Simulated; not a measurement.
# ClH₄InOSi: a spread of methods and bases

How do the results and run time of ClH₄InOSi respond when the settings are drawn wide?

Program: an electronic-structure code, Gaussian basis. Level of theory: the settings change from run to run. These are calculated values, not measurements.

## (1) The geometry

The geometry comes from an earlier relaxation with PBE0-D4 in a triple-zeta def2 set; it is a stationary point, not always the lowest conformer. In takes a core potential in def2 sets; no spin-orbit term is included.

SMILES `[SiH3][O][InH][Cl]`, 8 atoms, charge 0, spin multiplicity 1.

Atoms are counted from 1 here; the program's logs count them from 0.

Bond lengths: Si1–O2 1.634 Å, Si1–H5 1.490 Å, Si1–H6 1.490 Å, Si1–H7 1.487 Å, O2–In3 1.965 Å, In3–Cl4 2.320 Å, In3–H8 1.687 Å. Angles: O2–Si1–H5 111.5°, O2–Si1–H6 111.5°, O2–Si1–H7 108.4°, H5–Si1–H6 108.0°, H5–Si1–H7 108.7°, H6–Si1–H7 108.7°, Si1–O2–In3 135.9°, O2–In3–Cl4 109.8°, O2–In3–H8 124.0°, Cl4–In3–H8 126.2°.

## (2) LC-wPBE/x2c-TZVPPall

This run has coordinates scaled by 1.12, the search for lower states set to full.

File in.yaml:

```yaml
crystal:
  periodic: [false, false, false]
  atoms:
    - {symbol: Si, position_ang: [0.447267, 1.544061, -0.057189]}
    - {symbol: O, position_ang: [0.646545, -0.130530, 0.654083]}
    - {symbol: In, position_ang: [-0.304609, -2.093350, 0.363409]}
    - {symbol: Cl, position_ang: [-2.160801, -1.914298, -1.445600]}
    - {symbol: H, position_ang: [0.726561, 1.546100, -1.702404]}
    - {symbol: H, position_ang: [-1.088195, 2.141594, 0.207305]}
    - {symbol: H, position_ang: [1.547545, 2.560337, 0.671415]}
    - {symbol: H, position_ang: [0.185675, -3.653914, 1.308992]}
basis:
  gaussian: {orbitals: x2c-TZVPPall}
hamiltonian: {xc: {name: LC-wPBE}}
scf: {lower_state_search: full}
output: {forces: true}
```

The run is started by

```bash
$ dft run in.yaml --threads 4 --pin off --events-out ev --progress --plain --max-ram 10444MiB
```

Standard output, cut to the lines that bear on the results:

```text
Functional definition: LC-wPBE
  name "LC-wPBE"
  cite "Vydrov & Scuseria, J. Chem. Phys. 125, 234109 (2006) doi:10.1063/1.2409292"
  cite "Heyd & Scuseria, J. Chem. Phys. 120, 7274 (2004) doi:10.1063/1.1668634"
  cite "Ernzerhof & Perdew, J. Chem. Phys. 109, 3313 (1998) doi:10.1063/1.476928"
  cite "Perdew, Burke & Ernzerhof, Phys. Rev. Lett. 77, 3865 (1996) doi:10.1103/PhysRevLett.77.3865"
  parent pbe
[...]
1539 factors; their error is unknown
398 factors; integrals over basis functions are off by at most 6.4e-5 eV
[...]
mean field -182583.43510291 eV, -6709.8174805347 hartree, gradient 4.0e-5 eV, S^2 0.000000; 0 other end points of the search recorded, 0 dependent functions left out
[...]
reference -182583.43510292 eV, -6709.8174805351 hartree; 46, 46 occupied and 185, 185 virtual orbitals, 1539 factors
Total energy: -182583.43510292 eV, -6709.8174805351 hartree
Relativity: scalar
Atom 0 at     0.447267     1.544061    -0.057189 Å, force    -0.004544    -1.430962     0.441513 eV/Å
Atom 1 at     0.646545    -0.130530     0.654083 Å, force    -1.560516     0.934452    -1.772576 eV/Å
Atom 2 at    -0.304609    -2.093350     0.363409 Å, force     0.035005     1.524590    -0.441601 eV/Å
Atom 3 at    -2.160801    -1.914298    -1.445600 Å, force     1.835947    -0.224773     1.804197 eV/Å
Atom 4 at     0.726561     1.546100    -1.702404 Å, force    -0.386572    -0.062583     2.399632 eV/Å
Atom 5 at    -1.088195     2.141594     0.207305 Å, force     2.223990    -0.919272    -0.347363 eV/Å
Atom 6 at     1.547545     2.560337     0.671415 Å, force    -1.578488    -1.598576    -1.001411 eV/Å
Atom 7 at     0.185675    -3.653914     1.308992 Å, force    -0.564821     1.777124    -1.082391 eV/Å
Dipole moment:     0.268007    -0.466907     0.397862 e Å
```

Run time: 3.7 s. Hardware: 4 threads of Arm Neoverse V2, shared host; peak memory 0.48 GiB.

Largest force 2.584 eV/Å, dipole 3.22 D.

## (3) RPBE/def2-mTZVP

Options: relativity set to scalar, high accuracy.

File in.yaml:

```yaml
crystal:
  periodic: [false, false, false]
  atoms:
    - {symbol: Si, position_ang: [0.399346, 1.378626, -0.051062]}
    - {symbol: O, position_ang: [0.577272, -0.116545, 0.584003]}
    - {symbol: In, position_ang: [-0.271972, -1.869063, 0.324472]}
    - {symbol: Cl, position_ang: [-1.929286, -1.709195, -1.290715]}
    - {symbol: H, position_ang: [0.648716, 1.380446, -1.520004]}
    - {symbol: H, position_ang: [-0.971602, 1.912138, 0.185094]}
    - {symbol: H, position_ang: [1.381736, 2.286015, 0.599478]}
    - {symbol: H, position_ang: [0.165781, -3.262423, 1.168743]}
basis:
  gaussian: {orbitals: def2-mTZVP}
hamiltonian: {xc: {name: RPBE}, pseudopotentials: {relativity: scalar}}
accuracy: high
output: {forces: true}
```

Launched as before.

Standard output, cut to the lines that bear on the results:

```text
Functional definition: RPBE
  name "RPBE"
  cite "Hammer, Hansen & Nørskov, Phys. Rev. B 59, 7413 (1999) doi:10.1103/PhysRevB.59.7413"
  cite "Perdew, Burke & Ernzerhof, Phys. Rev. Lett. 77, 3865 (1996) doi:10.1103/PhysRevLett.77.3865"
[...]
2361 factors; integrals over basis functions are off by at most 5.8e-9 eV
[...]
mean field -27739.52906214 eV, -1019.4088905055 hartree, gradient 4.5e-8 eV, S^2 0.000000; 0 other end points of the search recorded, 0 dependent functions left out
[...]
reference -27739.52906756 eV, -1019.4088907047 hartree; 32, 32 occupied and 84, 84 virtual orbitals, 2361 factors
Total energy: -27739.52906756 eV, -1019.4088907047 hartree
Relativity: scalar
Atom 0 at     0.399346     1.378626    -0.051062 Å, force    -0.110010     0.705870    -0.324527 eV/Å
Atom 1 at     0.577272    -0.116545     0.584003 Å, force     0.585254    -0.123168     0.593491 eV/Å
Atom 2 at    -0.271972    -1.869063     0.324472 Å, force    -0.007651    -0.606644     0.179879 eV/Å
Atom 3 at    -1.929286    -1.709195    -1.290715 Å, force    -0.550720    -0.009722    -0.517079 eV/Å
Atom 4 at     0.648716     1.380446    -1.520004 Å, force     0.044820     0.045301    -0.240431 eV/Å
Atom 5 at    -0.971602     1.912138     0.185094 Å, force    -0.210774     0.129224     0.028580 eV/Å
Atom 6 at     1.381736     2.286015     0.599478 Å, force     0.156986     0.146358     0.103606 eV/Å
Atom 7 at     0.165781    -3.262423     1.168743 Å, force     0.092095    -0.287219     0.176481 eV/Å
Dipole moment:     0.177761    -0.395704     0.290750 e Å
```

Wall time 4.1 s (4 threads of Arm Neoverse V2, shared host).

Largest force 0.843 eV/Å, dipole 2.51 D.

## (4) LC-wPBE/x2c-TZVPPall

Options: multiplicity 3, atoms shaken by 0.08 Å, the search for lower states set to off.

File in.yaml:

```yaml
crystal:
  periodic: [false, false, false]
  atoms:
    - {symbol: Si, position_ang: [0.388627, 1.528593, 0.086239]}
    - {symbol: O, position_ang: [0.532746, -0.165471, 0.682999]}
    - {symbol: In, position_ang: [-0.315460, -1.829217, 0.319505]}
    - {symbol: Cl, position_ang: [-1.833643, -1.646529, -1.350824]}
    - {symbol: H, position_ang: [0.681893, 1.394670, -1.479074]}
    - {symbol: H, position_ang: [-1.004766, 1.922500, 0.294393]}
    - {symbol: H, position_ang: [1.447159, 2.286092, 0.679306]}
    - {symbol: H, position_ang: [0.124374, -3.218885, 1.066986]}
basis:
  gaussian: {orbitals: x2c-TZVPPall}
magnetization: {spin_polarized: true, initial_magnetization: 2}
hamiltonian: {xc: {name: LC-wPBE}}
scf: {lower_state_search: off}
output: {forces: true}
```

Launched as before.

Standard output, cut to the lines that bear on the results:

```text
Functional definition: LC-wPBE
  name "LC-wPBE"
  cite "Vydrov & Scuseria, J. Chem. Phys. 125, 234109 (2006) doi:10.1063/1.2409292"
  cite "Heyd & Scuseria, J. Chem. Phys. 120, 7274 (2004) doi:10.1063/1.1668634"
  cite "Ernzerhof & Perdew, J. Chem. Phys. 109, 3313 (1998) doi:10.1063/1.476928"
  cite "Perdew, Burke & Ernzerhof, Phys. Rev. Lett. 77, 3865 (1996) doi:10.1103/PhysRevLett.77.3865"
  parent pbe
[...]
1539 factors; their error is unknown
399 factors; integrals over basis functions are off by at most 3.5e-5 eV
[...]
mean field -182579.43555491 eV, -6709.6704998567 hartree, gradient 2.8e-6 eV, S^2 2.006639; 0 other end points of the search recorded, 0 dependent functions left out
[...]
reference -182579.43555492 eV, -6709.6704998571 hartree; 47, 45 occupied and 184, 186 virtual orbitals, 1539 factors
Total energy: -182579.43555492 eV, -6709.6704998571 hartree
Relativity: scalar
Atom 0 at     0.388627     1.528593     0.086239 Å, force     0.046661    -1.756280    -1.967545 eV/Å
Atom 1 at     0.532746    -0.165471     0.682999 Å, force     3.142817     6.375221    -0.156759 eV/Å
Atom 2 at    -0.315460    -1.829217     0.319505 Å, force    -3.860321    -4.231593     1.357140 eV/Å
Atom 3 at    -1.833643    -1.646529    -1.350824 Å, force    -0.379708     0.170166    -1.535724 eV/Å
Atom 4 at     0.681893     1.394670    -1.479074 Å, force    -0.325204    -0.072323     1.726488 eV/Å
Atom 5 at    -1.004766     1.922500     0.294393 Å, force    -0.075274     0.028549     0.238694 eV/Å
Atom 6 at     1.447159     2.286092     0.679306 Å, force     0.405755     0.459445     0.575084 eV/Å
Atom 7 at     0.124374    -3.218885     1.066986 Å, force     1.045273    -0.973186    -0.237378 eV/Å
Dipole moment:     0.874648     1.124466    -0.006817 e Å
Checks for a lower state left out: stability, starts, cluster_reference, orbital_swaps, neighbouring_geometries, increment
```

It took 9.5 s on 4 threads of Arm Neoverse V2, shared host; peak memory 0.64 GiB.

Largest force 7.110 eV/Å, dipole 6.84 D, ⟨S²⟩ 2.007.

## (5) CCSD(T)/def2-mTZVP

This run has coordinates scaled by 0.92, correlated electrons set to outside_noble_gas.

File in.yaml:

```yaml
crystal:
  periodic: [false, false, false]
  atoms:
    - {symbol: Si, position_ang: [0.367398, 1.268336, -0.046977]}
    - {symbol: O, position_ang: [0.531090, -0.107221, 0.537283]}
    - {symbol: In, position_ang: [-0.250215, -1.719538, 0.298514]}
    - {symbol: Cl, position_ang: [-1.774943, -1.572459, -1.187457]}
    - {symbol: H, position_ang: [0.596818, 1.270011, -1.398403]}
    - {symbol: H, position_ang: [-0.893874, 1.759167, 0.170287]}
    - {symbol: H, position_ang: [1.271197, 2.103134, 0.551520]}
    - {symbol: H, position_ang: [0.152519, -3.001430, 1.075244]}
basis:
  gaussian: {orbitals: def2-mTZVP}
hamiltonian: {xc: {name: HF}}
correlation: {method: ccsd_t, electrons: outside_noble_gas}
```

Launched as before.

Standard output, cut to the lines that bear on the results:

```text
Functional definition: HF
  name "HF"
  cite "Fock, Z. Phys. 61, 126 (1930) doi:10.1007/BF01340294"
  parent pbe
[...]
1159 factors; integrals over basis functions are off by at most 6.4e-4 eV
[...]
mean field -27617.00296323 eV, -1014.9061394217 hartree, gradient 2.5e-6 eV, S^2 0.000000; 0 other end points of the search recorded, 0 dependent functions left out
20 core orbitals not correlated, not the lowest: weight in the atoms' cores, before any rotation towards them, 0.514 or more for the frozen orbitals, at most 0.465 for the correlated occupied ones
reference -27617.00296323 eV, -1014.9061394217 hartree; 12, 12 occupied and 84, 84 virtual orbitals, 1159 factors
second order -12.64841024 eV of doubles, -0.00000000 eV of singles
cycle   1  -13.10898317 eV  change   -4.6e-1 eV  update   8.8e-2
[...]
cycle   9  -13.54004703 eV  change   -2.4e-5 eV  update   1.7e-5
perturbative correction -0.36113937 eV, -0.0132716271 hartree
Total energy: -27630.90414962 eV, -1015.4169985992 hartree
```

Wall time 3.5 s (4 threads of Arm Neoverse V2, shared host); peak memory 0.5 GiB.

T1 0.013.

## (6) wB97/STO-3G

Options: unrestricted orbitals, atoms shaken by 0.15 Å, relativity set to none, high accuracy, the search for lower states set to light.

File in.yaml:

```yaml
crystal:
  periodic: [false, false, false]
  atoms:
    - {symbol: Si, position_ang: [0.250876, 1.297865, -0.130278]}
    - {symbol: O, position_ang: [0.611399, -0.335295, 0.424330]}
    - {symbol: In, position_ang: [-0.451909, -1.775623, 0.466455]}
    - {symbol: Cl, position_ang: [-1.881153, -1.817149, -1.078002]}
    - {symbol: H, position_ang: [0.570227, 1.336035, -1.688281]}
    - {symbol: H, position_ang: [-0.937162, 1.868676, -0.110503]}
    - {symbol: H, position_ang: [1.399218, 2.159850, 0.463487]}
    - {symbol: H, position_ang: [0.052578, -3.680844, 1.302378]}
basis:
  gaussian: {orbitals: STO-3G}
magnetization: {spin_polarized: true, initial_magnetization: 0}
hamiltonian: {xc: {name: wB97}, pseudopotentials: {relativity: none}}
accuracy: high
scf: {lower_state_search: light}
```

Launched as before.

Standard output, cut to the lines that bear on the results:

```text
Functional definition: wB97
  name "wB97"
  cite "Chai & Head-Gordon, J. Chem. Phys. 128, 084106 (2008) doi:10.1063/1.2834918"
  cite "Becke, J. Chem. Phys. 107, 8554 (1997) doi:10.1063/1.475007"
[...]
  # The coefficients of nought are those of the uniform gas.
[...]
      + integral(e_c_pw_opposite_spin*poly(b97_u_opposite, 1, cos1, cos2, cos3, cos4))
1086 factors; integrals over basis functions are off by at most 5.3e-9 eV
319 factors; integrals over basis functions are off by at most 1.6e-9 eV
[...]
mean field -176959.13276390 eV, -6503.1281818652 hartree, gradient 8.5e-8 eV, S^2 0.000000; 0 other end points of the search recorded, 0 dependent functions left out
reference -176959.13276319 eV, -6503.1281818389 hartree; 46, 46 occupied and 8, 8 virtual orbitals, 1086 factors
Total energy: -176959.13276319 eV, -6503.1281818389 hartree
```

Wall time 10 s (4 threads of Arm Neoverse V2, shared host); peak memory 0.75 GiB.

⟨S²⟩ 0.000.

## (7) r2SCAN0/x2c-TZVPPall

Options: high accuracy, the search for lower states set to full.

File in.yaml:

```yaml
crystal:
  periodic: [false, false, false]
  atoms:
    - {symbol: Si, position_ang: [0.399346, 1.378626, -0.051062]}
    - {symbol: O, position_ang: [0.577272, -0.116545, 0.584003]}
    - {symbol: In, position_ang: [-0.271972, -1.869063, 0.324472]}
    - {symbol: Cl, position_ang: [-1.929286, -1.709195, -1.290715]}
    - {symbol: H, position_ang: [0.648716, 1.380446, -1.520004]}
    - {symbol: H, position_ang: [-0.971602, 1.912138, 0.185094]}
    - {symbol: H, position_ang: [1.381736, 2.286015, 0.599478]}
    - {symbol: H, position_ang: [0.165781, -3.262423, 1.168743]}
basis:
  gaussian: {orbitals: x2c-TZVPPall}
hamiltonian: {xc: {name: r2SCAN0}}
accuracy: high
scf: {lower_state_search: full}
output: {forces: true}
```

Launched as before.

Standard output, cut to the lines that bear on the results:

```text
Functional definition: r2SCAN0
  name "r2SCAN0"
  cite "Bursch, Neugebauer, Ehlert & Grimme, J. Chem. Phys. 156, 134105 (2022) doi:10.1063/5.0086040"
  cite "Furness, Kaplan, Ning, Perdew & Sun, J. Phys. Chem. Lett. 11, 8208 (2020) doi:10.1021/acs.jpclett.0c02405"
  cite "Furness, Kaplan, Ning, Perdew & Sun, J. Phys. Chem. Lett. 11, 9248 (2020) doi:10.1021/acs.jpclett.0c03077"
  parent r2scan
[...]
3987 factors; integrals over basis functions are off by at most 4.6e-8 eV
[...]
mean field -182601.62676453 eV, -6710.4860117686 hartree, gradient 6.9e-8 eV, S^2 0.000000; 0 other end points of the search recorded, 0 dependent functions left out
[...]
reference -182601.62676537 eV, -6710.4860117991 hartree; 46, 46 occupied and 185, 185 virtual orbitals, 3987 factors
Total energy: -182601.62676537 eV, -6710.4860117991 hartree
Relativity: scalar
Atom 0 at     0.399346     1.378626    -0.051062 Å, force     0.044291    -0.151077     0.088975 eV/Å
Atom 1 at     0.577272    -0.116545     0.584003 Å, force    -0.111603     0.182430    -0.162830 eV/Å
Atom 2 at    -0.271972    -1.869063     0.324472 Å, force     0.037440     0.041502     0.021503 eV/Å
Atom 3 at    -1.929286    -1.709195    -1.290715 Å, force     0.046055     0.001204     0.043284 eV/Å
Atom 4 at     0.648716     1.380446    -1.520004 Å, force    -0.026552    -0.000635     0.147383 eV/Å
Atom 5 at    -0.971602     1.912138     0.185094 Å, force     0.137163    -0.054396    -0.024805 eV/Å
Atom 6 at     1.381736     2.286015     0.599478 Å, force    -0.105825    -0.084846    -0.074019 eV/Å
Atom 7 at     0.165781    -3.262423     1.168743 Å, force    -0.020969     0.065819    -0.039492 eV/Å
Dipole moment:     0.166806    -0.438195     0.293599 e Å
```

Wall time 30 s (4 threads of Arm Neoverse V2, shared host); peak memory 1.6 GiB.

Largest force 0.269 eV/Å, dipole 2.66 D.

## (8) rPW86-PBE/def2-SVP

Set apart from the defaults: charge +1, multiplicity 2, D3(BJ) with three-body dispersion.

in.yaml: that of step 7 with these lines changed.

```diff
@@ -12,6 +12,6 @@
 basis:
-  gaussian: {orbitals: x2c-TZVPPall}
-hamiltonian: {xc: {name: r2SCAN0}}
-accuracy: high
-scf: {lower_state_search: full}
+  gaussian: {orbitals: def2-SVP}
+total_charge: 1
+magnetization: {spin_polarized: true, initial_magnetization: 1}
+hamiltonian: {xc: {name: rPW86-PBE}, dispersion: d3bjatm}
 output: {forces: true}
```

Same command.

Standard output, cut to the lines that bear on the results:

```text
Functional definition: rPW86-PBE
  name "rPW86-PBE"
  cite "Murray, Lee & Langreth, J. Chem. Theory Comput. 5, 2754 (2009) doi:10.1021/ct900365q"
  cite "Perdew, Burke & Ernzerhof, Phys. Rev. Lett. 77, 3865 (1996) doi:10.1103/PhysRevLett.77.3865"
  parent pbe
[...]
1082 factors; their error is unknown
[...]
mean field -27698.23921772 eV, -1017.8915167104 hartree, gradient 2.2e-6 eV, S^2 0.753259; 10 other end points of the search recorded, 0 dependent functions left out
[...]
reference -27698.23934013 eV, -1017.8915212087 hartree; 32, 31 occupied and 64, 65 virtual orbitals, 1082 factors
Total energy: -27698.41712132 eV, -1017.8980545471 hartree
Atom 0 at     0.399346     1.378626    -0.051062 Å, force    -0.813441     1.267867    -1.157892 eV/Å
Atom 1 at     0.577272    -0.116545     0.584003 Å, force     0.760772     0.683209     0.507023 eV/Å
Atom 2 at    -0.271972    -1.869063     0.324472 Å, force    -0.096767    -2.513752     0.688574 eV/Å
Atom 3 at    -1.929286    -1.709195    -1.290715 Å, force    -0.718704     0.292995    -0.769817 eV/Å
Atom 4 at     0.648716     1.380446    -1.520004 Å, force     0.366560    -0.054273    -0.202091 eV/Å
Atom 5 at    -0.971602     1.912138     0.185094 Å, force    -0.169896     0.121171     0.362731 eV/Å
Atom 6 at     1.381736     2.286015     0.599478 Å, force     0.563932     0.344450     0.425825 eV/Å
Atom 7 at     0.165781    -3.262423     1.168743 Å, force     0.107544    -0.141667     0.145648 eV/Å
Dipole moment:     0.308049     0.515941     0.129903 e Å
```

It took 31 s on 4 threads of Arm Neoverse V2, shared host.

Largest force 2.608 eV/Å, ⟨S²⟩ 0.753.

## (9) wB97X-V/ANO-RCC-VTZP

Options: the search for lower states set to light.

in.yaml: that of step 8 with these lines changed.

```diff
@@ -12,6 +12,5 @@
 basis:
-  gaussian: {orbitals: def2-SVP}
-total_charge: 1
-magnetization: {spin_polarized: true, initial_magnetization: 1}
-hamiltonian: {xc: {name: rPW86-PBE}, dispersion: d3bjatm}
+  gaussian: {orbitals: ANO-RCC-VTZP}
+hamiltonian: {xc: {name: wB97X-V}}
+scf: {lower_state_search: light}
 output: {forces: true}
```

The command is unchanged.

Standard output, cut to the lines that bear on the results:

```text
Functional definition: wB97X-V
  name "wB97X-V"
  cite "Mardirossian & Head-Gordon, Phys. Chem. Chem. Phys. 16, 9904 (2014) doi:10.1039/C3CP54374A"
  cite "Becke, J. Chem. Phys. 107, 8554 (1997) doi:10.1063/1.475007"
  cite "Vydrov & Van Voorhis, J. Chem. Phys. 133, 244103 (2010) doi:10.1063/1.3521275"
[...]
      + integral(e_c_pw_opposite_spin*poly(b97_u_opposite, cos0, cos1)) + vv10(b, c)
1835 factors; their error is unknown
384 factors; integrals over basis functions are off by at most 7.0e-6 eV
[...]
mean field -182590.52956700 eV, -6710.0781972811 hartree, gradient 4.5e-5 eV, S^2 0.000000; 0 other end points of the search recorded, 0 dependent functions left out
[...]
reference -182590.52956333 eV, -6710.0781971464 hartree; 46, 46 occupied and 176, 176 virtual orbitals, 1835 factors
Total energy: -182590.52956333 eV, -6710.0781971464 hartree
Relativity: scalar
Atom 0 at     0.399346     1.378626    -0.051062 Å, force     0.015117     0.322592    -0.086403 eV/Å
Atom 1 at     0.577272    -0.116545     0.584003 Å, force    -0.041276    -0.285637     0.049846 eV/Å
Atom 2 at    -0.271972    -1.869063     0.324472 Å, force     0.031496     0.005189     0.027201 eV/Å
Atom 3 at    -1.929286    -1.709195    -1.290715 Å, force     0.029898    -0.001761     0.028935 eV/Å
Atom 4 at     0.648716     1.380446    -1.520004 Å, force    -0.008567    -0.019886     0.039907 eV/Å
Atom 5 at    -0.971602     1.912138     0.185094 Å, force     0.031058    -0.032949    -0.001728 eV/Å
Atom 6 at     1.381736     2.286015     0.599478 Å, force    -0.036508    -0.031328    -0.024837 eV/Å
Atom 7 at     0.165781    -3.262423     1.168743 Å, force    -0.021216     0.043781    -0.032920 eV/Å
Dipole moment:     0.175162    -0.426634     0.297881 e Å
```

It took 25 s on 4 threads of Arm Neoverse V2, shared host; peak memory 1.4 GiB.

Largest force 0.334 eV/Å, dipole 2.64 D.

## (10) All runs side by side

```tsv
level	charge	multiplicity	geometry	functions	energy (eV)	time
LC-wPBE/x2c-TZVPPall	0	1	scaled	231	-182583.435	3.7 s
RPBE/def2-mTZVP	0	1	relaxed	116	-27739.529	4.1 s
LC-wPBE/x2c-TZVPPall	0	3	shaken	231	-182579.436	9.5 s
CCSD(T)/def2-mTZVP	0	1	scaled	116	-27630.904	3.5 s
wB97/STO-3G	0	1	shaken	54	-176959.133	10 s
r2SCAN0/x2c-TZVPPall	0	1	relaxed	231	-182601.627	30 s
rPW86-PBE/def2-SVP	1	2	relaxed	96	-27698.417	31 s
wB97X-V/ANO-RCC-VTZP	0	1	relaxed	222	-182590.530	25 s
```

## (11) Summary of results

```
                                         quantity                      value
                                             runs                          8
                                         quickest  CCSD(T)/def2-mTZVP, 3.5 s
                                          slowest   rPW86-PBE/def2-SVP, 31 s
spread of total energies, same state and geometry                154862.1 eV
                  dipole, same state and geometry             2.51 to 2.66 D
```

What this shows: rPW86-PBE/def2-SVP took 9 times as long as CCSD(T)/def2-mTZVP. The jobs differ in tasks and options as well as level. Total energies at one charge and spin differ by 154862 eV between levels, so only differences within one level mean anything. At the PBE0-D4/def2-TZVP geometry and in the same state, the sound runs without point charges leave forces up to 0.84 eV/Å (RPBE/def2-mTZVP), against 2.6 eV/Å where the atoms were moved. At that geometry and state the dipole changes by 6 % between the lowest and highest value.
